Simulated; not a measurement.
# NiRh (R-3m): a series of runs, part 2 of 2

## Step 3: Single point, r2SCAN, collinear spin, ferromagnetic start, 11.81 Å³/atom (volume scaled by 0.96)

Input file input.yaml:

```yaml
crystal:
  lattice:
    - [1.2963676717, 0.7484582243, 4.0561360024]
    - [-1.2963676717, 0.7484582243, 4.0561360024]
    - [0.0, -1.4969164485, 4.0561360024]
  atoms:
    - { symbol: Rh, position: [0.5, 0.5, 0.5], spin: 0.6 }
    - { symbol: Ni, position: [0.0, 0.0, 0.0], spin: 1.0 }
hamiltonian:
  xc: r2scan
  pseudopotentials: { kind: paw }
magnetization:
  spin_polarized: true
kpoints:
  mp_grid: { grid: [12, 12, 12] }
scf:
  occupations: { method: fermi_dirac, width: 0.05 }
output:
  forces: true
  stress: true
  eigenvalues: true
  write_density: true
  write_potential: true
  elf: true
  volumetric_format: npy
```

Potentials or basis: built-in PAW.

On the command line:

```sh
dft run input.yaml --threads 2 --pin off --max-ram 5632MiB --backend cpu --events-out ev --progress --plain --runs-dir out
```

Wall time 19 s (2 threads of Intel Xeon 6975P-C (Granite Rapids), shared host); peak memory 0.6 GiB.

It converged, with:

```
Free energy            : -12260.4389 eV
Pressure               : 15.3 GPa
Band gap on the k mesh : none (metal or under the smearing width)
Net moment             : 1.59 μB per cell
Absolute moment        : 1.81 μB per cell
Site moments           : Rh +0.68; Ni +0.99 μB
```

Caveat: the magnetic or orbital state may not be the lowest; the PAW data sets come from PBE, with cores solved anew for the run's functional, which leaves a small shift of forces and pressure.

## Step 4: Single point, r2SCAN, collinear spin, ferromagnetic start, 12.05 Å³/atom (volume scaled by 0.98)

input.yaml: that of step 3 with these lines changed.

```diff
@@ -2,5 +2,5 @@
   lattice:
-    - [1.2963676717, 0.7484582243, 4.0561360024]
-    - [-1.2963676717, 0.7484582243, 4.0561360024]
-    - [0.0, -1.4969164485, 4.0561360024]
+    - [1.305308421, 0.7536201683, 4.0841102381]
+    - [-1.305308421, 0.7536201683, 4.0841102381]
+    - [0.0, -1.5072403364, 4.0841102381]
   atoms:
```

On the command line:

```sh
dft run input.yaml --threads 2 --pin off --max-ram 5632MiB --backend cpu --events-out ev --progress --plain --runs-dir out
```

Run time: 21 s. Hardware: 2 threads of Intel Xeon 6975P-C (Granite Rapids), shared host; peak memory 0.61 GiB.

Results (log left out):

```
Free energy            : -12260.4765 eV
Pressure               : 9.3 GPa
Band gap on the k mesh : none (metal or under the smearing width)
Net moment             : 1.63 μB per cell
Absolute moment        : 1.86 μB per cell
Site moments           : Rh +0.71; Ni +1.01 μB
```

Caveat: the magnetic or orbital state may not be the lowest; the PAW data sets come from PBE, with cores solved anew for the run's functional, which leaves a small shift of forces and pressure.

## Step 5: Single point, r2SCAN, collinear spin, ferromagnetic start, 12.30 Å³/atom

Input file input.yaml:

```yaml
crystal:
  lattice:
    - [1.31412834, 0.7587123509, 4.1117064147]
    - [-1.31412834, 0.7587123509, 4.1117064147]
    - [0.0, -1.5174247017, 4.1117064147]
  atoms:
    - { symbol: Rh, position: [0.5, 0.5, 0.5], spin: 0.6 }
    - { symbol: Ni, position: [0.0, 0.0, 0.0], spin: 1.0 }
hamiltonian:
  xc: r2scan
  pseudopotentials: { kind: paw }
magnetization:
  spin_polarized: true
kpoints:
  mp_grid: { grid: [12, 12, 12] }
scf:
  occupations: { method: fermi_dirac, width: 0.05 }
output:
  forces: true
  stress: true
  eigenvalues: true
```

On the command line:

```sh
dft run input.yaml --threads 2 --pin off --max-ram 5632MiB --backend cpu --events-out ev --progress --plain --runs-dir out
```

Run time: 18 s. Hardware: 2 threads of Intel Xeon 6975P-C (Granite Rapids), shared host; peak memory 0.61 GiB.

Results (log left out):

```
Free energy            : -12260.4968 eV
Pressure               : 4.0 GPa
Band gap on the k mesh : none (metal or under the smearing width)
Net moment             : 1.67 μB per cell
Absolute moment        : 1.91 μB per cell
Site moments           : Rh +0.73; Ni +1.02 μB
```

Caveat: the magnetic or orbital state may not be the lowest; the PAW data sets come from PBE, with cores solved anew for the run's functional, which leaves a small shift of forces and pressure.

## Step 6: Single point, r2SCAN, collinear spin, ferromagnetic start, 12.54 Å³/atom (volume scaled by 1.02)

input.yaml: that of step 5 with these lines changed.

```diff
@@ -2,5 +2,5 @@
   lattice:
-    - [1.31412834, 0.7587123509, 4.1117064147]
-    - [-1.31412834, 0.7587123509, 4.1117064147]
-    - [0.0, -1.5174247017, 4.1117064147]
+    - [1.3228314303, 0.7637370824, 4.1389370521]
+    - [-1.3228314303, 0.7637370824, 4.1389370521]
+    - [0.0, -1.5274741648, 4.1389370521]
   atoms:
```

Potentials or basis: built-in PAW.

On the command line:

```sh
dft run input.yaml --threads 2 --pin off --max-ram 5632MiB --backend cpu --events-out ev --progress --plain --runs-dir out
```

Wall time 17 s (2 threads of Intel Xeon 6975P-C (Granite Rapids), shared host); peak memory 0.62 GiB.

The run converged. Its results:

* Free energy: -12260.5017 eV
* Pressure: -0.7 GPa
* Band gap on the k mesh: none (metal or under the smearing width)
* Net moment: 1.70 μB per cell
* Absolute moment: 1.95 μB per cell
* Site moments: Rh +0.76; Ni +1.04 μB

Caveat: the magnetic or orbital state may not be the lowest; the PAW data sets come from PBE, with cores solved anew for the run's functional, which leaves a small shift of forces and pressure.

## Step 7: Single point, r2SCAN, collinear spin, ferromagnetic start, 12.79 Å³/atom (volume scaled by 1.04)

input.yaml: that of step 6 with these lines changed.

```diff
@@ -2,5 +2,5 @@
   lattice:
-    - [1.3228314303, 0.7637370824, 4.1389370521]
-    - [-1.3228314303, 0.7637370824, 4.1389370521]
-    - [0.0, -1.5274741648, 4.1389370521]
+    - [1.3314214855, 0.7686965531, 4.1658140198]
+    - [-1.3314214855, 0.7686965531, 4.1658140198]
+    - [0.0, -1.5373931061, 4.1658140198]
   atoms:
```

On the command line:

```sh
dft run input.yaml --threads 2 --pin off --max-ram 5632MiB --backend cpu --events-out ev --progress --plain --runs-dir out
```

Wall time 18 s (2 threads of Intel Xeon 6975P-C (Granite Rapids), shared host); peak memory 0.62 GiB.

The run converged. Its results:

* Free energy: -12260.4929 eV
* Pressure: -4.9 GPa
* Band gap on the k mesh: none (metal or under the smearing width)
* Net moment: 1.73 μB per cell
* Absolute moment: 1.99 μB per cell
* Site moments: Rh +0.78; Ni +1.05 μB

Caveat: the magnetic or orbital state may not be the lowest; the PAW data sets come from PBE, with cores solved anew for the run's functional, which leaves a small shift of forces and pressure.

## Step 8: Single point, r2SCAN, collinear spin, ferromagnetic start, 13.04 Å³/atom (volume scaled by 1.06)

input.yaml: that of step 7 with these lines changed.

```diff
@@ -2,5 +2,5 @@
   lattice:
-    - [1.3314214855, 0.7686965531, 4.1658140198]
-    - [-1.3314214855, 0.7686965531, 4.1658140198]
-    - [0.0, -1.5373931061, 4.1658140198]
+    - [1.3399021058, 0.7735928415, 4.1923485825]
+    - [-1.3399021058, 0.7735928415, 4.1923485825]
+    - [0.0, -1.5471856829, 4.1923485825]
   atoms:
```

On the command line:

```sh
dft run input.yaml --threads 2 --pin off --max-ram 5632MiB --backend cpu --events-out ev --progress --plain --runs-dir out
```

Run time: 18 s. Hardware: 2 threads of Intel Xeon 6975P-C (Granite Rapids), shared host; peak memory 0.62 GiB.

Results (log left out):

| Quantity | Value |
| --- | --- |
| Free energy | -12260.4719 eV |
| Pressure | -8.7 GPa |
| Band gap on the k mesh | none (metal or under the smearing width) |
| Net moment | 1.76 μB per cell |
| Absolute moment | 2.02 μB per cell |
| Site moments | Rh +0.80; Ni +1.06 μB |

Caveat: the magnetic or orbital state may not be the lowest; the PAW data sets come from PBE, with cores solved anew for the run's functional, which leaves a small shift of forces and pressure.

## Step 9: Equation of state, r2SCAN, collinear spin, ferromagnetic start

Potentials or basis: built-in PAW.

No new run: the results of the series are fitted here.

What came out:

```
Equilibrium volume                        : 12.51 Å³/atom
Bulk modulus at fixed shape and positions : 231 GPa
Pressure derivative of the bulk modulus   : 4.9
```

Energy against volume, from the lowest point:
| volume (Å³/atom) | energy (meV/atom) |
| --- | --- |
| 11.561 | 59.86 |
| 11.807 | 31.39 |
| 12.053 | 12.61 |
| 12.299 | 2.46 |
| 12.545 | 0.00 |
| 12.791 | 4.40 |
| 13.037 | 14.90 |

Caveat: the magnetic or orbital state may not be the lowest; the cell was scaled at fixed shape and fractional positions, which overstates the stiffness of a crystal with free parameters, most of all of layers and chains; the PAW data sets were made with another functional, which shifts forces and pressure a little.
